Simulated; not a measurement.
**KTaO3 (Pm-3m): band gap under exact exchange**

How does exact exchange change the gap of KTaO3 (Pm-3m)? The task is the band gap under exact exchange, for KTaO3 (Pm-3m).

Program: the Python package of the program. Level of theory: DFT with a functional composed in the script, plane waves, PAW. These are calculated values, not measurements.

## Step 1: Starting point

The structure is cubic, space group Pm-3m (No. 221). The conventional cell has a = 3.988 Å, b = 3.988 Å, c = 3.988 Å, α = 90.00°, β = 90.00°, γ = 90.00°. K (site symmetry m-3m) is surrounded by 12 O at 2.82 Å. Ta (site symmetry m-3m) has 6 O at 1.99 Å as nearest neighbours. O (site symmetry 4/mmm) is surrounded by 2 Ta at 1.99 Å and 4 K at 2.82 Å.

The script holds or builds the structure itself.

## Step 2: The code

hybrid.py reads:

```python
"""Band gap of KTaO3 from semilocal and hybrid functionals."""

import logging
import sys

import dft as az
import numpy as np

logging.basicConfig(stream=sys.stdout, format="%(levelname)s:%(name)s:%(message)s")
logger = logging.getLogger("dft_job")
logger.setLevel(logging.INFO)


def count_gap(report):
    # lowest empty less highest filled band, counting bands; zero where they overlap
    return max(report.get("gap_by_band_count_ev") or 0.0, 0.0)

lattice = az.Lattice.of(
    (3.9883, 0.0, 0.0),
    (0.0, 3.9883, 0.0),
    (0.0, 0.0, 3.9883),
)
sites = [
    ("K", (0.5, 0.5, 0.5)),
    ("Ta", (0.0, 0.0, 0.0)),
    ("O", (0.5, 0.0, 0.0)),
    ("O", (0.0, 0.5, 0.0)),
    ("O", (0.0, 0.0, 0.5)),
]
ktao3 = az.Crystal(lattice=lattice)
for symbol, position in sites:
    ktao3 = ktao3.atom(symbol, position)

setup = ktao3.calculation().kpoints(3, 3, 3).occupations("Marzari-Vanderbilt").scf(tolerance=1e-08).band_table()
rows = []
for value in [0.05, 0.2, 0.35]:
    data = setup.functional(exchange="pbe", correlation="pbe", exact_fraction=value, screening=0.11 / az.bohr).run(threads=1, pin="off").report
    width = data["fermi_energy_ev"] - min(e for e in data["eigenvalues_ev"][0] if e > data["fermi_energy_ev"] - 10)
    rows.append((value, count_gap(data), width, data.get("hybrid", {}).get("n_outer", 0), data["n_iterations"]))
for row in rows:
    print("; ".join(f"{name} = {round(v, 4) if isinstance(v, float) else v}" for name, v in zip(["exact fraction", "gap by band count eV", "E_F less lowest level within 10 eV (first k)", "exchange loops", "iterations"], row)))
```

## Step 3: What the engine is handed

The engine receives this input (first run):

```yaml
crystal:
  lattice:
    - [3.9883, 0.0, 0.0]
    - [0.0, 3.9883, 0.0]
    - [0.0, 0.0, 3.9883]
  atoms:
    - { symbol: K, position: [0.5, 0.5, 0.5] }
    - { symbol: Ta, position: [0.0, 0.0, 0.0] }
    - { symbol: O, position: [0.5, 0.0, 0.0] }
    - { symbol: O, position: [0.0, 0.5, 0.0] }
    - { symbol: O, position: [0.0, 0.0, 0.5] }
kpoints:
  mp_grid:
    grid: [3, 3, 3]
hamiltonian:
  xc:
    exchange: pbe
    correlation: pbe
    exx:
      coeff: 0.05
      omega: 0.20786987370883472
scf:
  convergence:
    dr2_threshold: 1.0e-08
  occupations:
    method: cold
output:
  eigenvalues: true
```

## Step 4: Running it

Command:

```
$ python hybrid.py
```

What it wrote:

```text
DeckWarning: basis.ecutwfc = 420 eV, auto-derived from the records' recommended cutoffs: set by K (normal level)
exact fraction = 0.05; gap by band count eV = 2.7007; E_F less lowest level within 10 eV (first k) = 3.6002; exchange loops = 2; iterations = 11
exact fraction = 0.2; gap by band count eV = 3.5396; E_F less lowest level within 10 eV (first k) = 4.1554; exchange loops = 2; iterations = 13
exact fraction = 0.35; gap by band count eV = 4.4453; E_F less lowest level within 10 eV (first k) = 4.7317; exchange loops = 2; iterations = 13
```

(Warnings from the package without file and line.)

Wall time 29 s (1 thread of Arm Neoverse V1, shared host); peak memory 0.72 GiB.

## Step 5: Inputs of later runs

The engine's inputs for the other runs:

Run 2, against run 1:

```diff
@@ -20 +20 @@
-      coeff: 0.05
+      coeff: 0.2
```

Run 3, against run 1:

```diff
@@ -20 +20 @@
-      coeff: 0.05
+      coeff: 0.35
```

## Step 6: The runs side by side

The 3 runs, in the order started:

```tsv
run	hamiltonian.xc.exx.coeff	energy (eV/atom)	gap on the mesh (eV)	SCF cycles	CPU time (s)
1	0.05	-2635.6435	2.70	11	6.9
2	0.2	-2635.7557	3.54	13	7.1
3	0.35	-2635.8945	4.45	13	7.4
```

Totals hang on functional and potentials, so only runs at one level compare.

## Step 7: Results

```
       quantity                                      value
  runs compared                                          3
gap on the mesh  2.70 (coeff 0.05) to 4.45 eV (coeff 0.35)
```

In words: The gap on the mesh runs from 2.70 eV (coeff 0.05) to 4.45 eV (coeff 0.35). Spin-orbit coupling is left out in all. Notes:
- The run is spin-unpolarised.
- Along an axis with an odd division the mesh misses the point at one half; a gap read on a finite mesh is an upper bound on this functional's gap.
- The computed bands are complete only to about 5.9 eV above the Fermi level.
- Energy and stress may still move on a finer k-point mesh.
- Gaps and levels are Kohn-Sham values on a finite set of k-points, without spin-orbit coupling.
- Gaps are read on a coarse mesh, so the true band edges can lie between its points. Spin-orbit coupling is left out, which matters for heavy elements.
